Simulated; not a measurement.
**Cu3O2 under changes of volume**

One of the cells (12.027 Å³/atom); the others are scaled copies at fixed shape and fractional positions:

```
CELL_PARAMETERS angstrom
-2.02298 2.02298 3.67362
2.02298 -2.02298 3.67362
2.02298 2.02298 -3.67362
ATOMIC_POSITIONS crystal
Cu 0.00000 0.00000 0.00000
Cu 0.75000 0.25000 0.50000
Cu 0.25000 0.75000 0.50000
O 0.50000 0.00000 0.50000
O 0.00000 0.50000 0.50000
```

The cell comes from a database or a generator and needn't be the stable form of this composition.

| Property | Result |
| --- | --- |
| Program | unnamed code |
| Functional | PBEsol |
| Potentials or basis | all-electron LAPW, scalar-relativistic |
| Cutoff | 499 eV (chosen from the basis error) |
| Basis error allowed | 0.001 eV/atom |
| k mesh | 9 × 9 × 9 |
| Occupations | fermi-dirac, width 0.05 eV |
| Spin | no spin polarisation |

| volume (Å³/atom) | energy over the lowest point (meV/atom) | pressure (GPa) |
| --- | --- | --- |
| 11.306 | ? | ? |
| 11.546 | 0.00 | -0.7 |
| 11.787 | 3.27 | -3.6 |
| 12.027 | 10.69 | -6.2 |
| 12.268 | 21.78 | -8.5 |
| 12.508 | 36.10 | -10.5 |
| 12.749 | 53.31 | -12.3 |

What does the run at 11.306 Å³/atom give?

Energy over the lowest point 1.42 meV/atom; pressure 2.7 GPa.

Worked out: A Birch-Murnaghan fit of order 3 (a polynomial in V^(-2/3)) to the other rows has its minimum at 11.50 Å³/atom, just outside them, with B0 = V·E''(V) = 154 GPa and B' = 4.9 at fixed shape and positions, which overstates the stiffness. It gives 1.43 meV/atom at 11.306 Å³/atom, against the run's 1.42, and -dE/dV = 2.7 GPa, against 2.7.

Energies are extrapolated to zero smearing.

Caveats: an odd number of electrons without spin polarisation forces a metal; a magnetic or distorted state may lie lower; the run has no spin polarisation.

Time and hardware: 7 timed runs behind this (PBEsol single point; inputs of 5 atoms) took 28 to 31 s of wall time each (median 30 s), on 4 threads of Arm Neoverse V2. Launch command: `dft run input.yaml --threads 4 --pin off --max-ram 12288MiB --backend cpu --events-out ev --progress --plain --runs-dir out`. The hosts were shared, and the program was a development build.
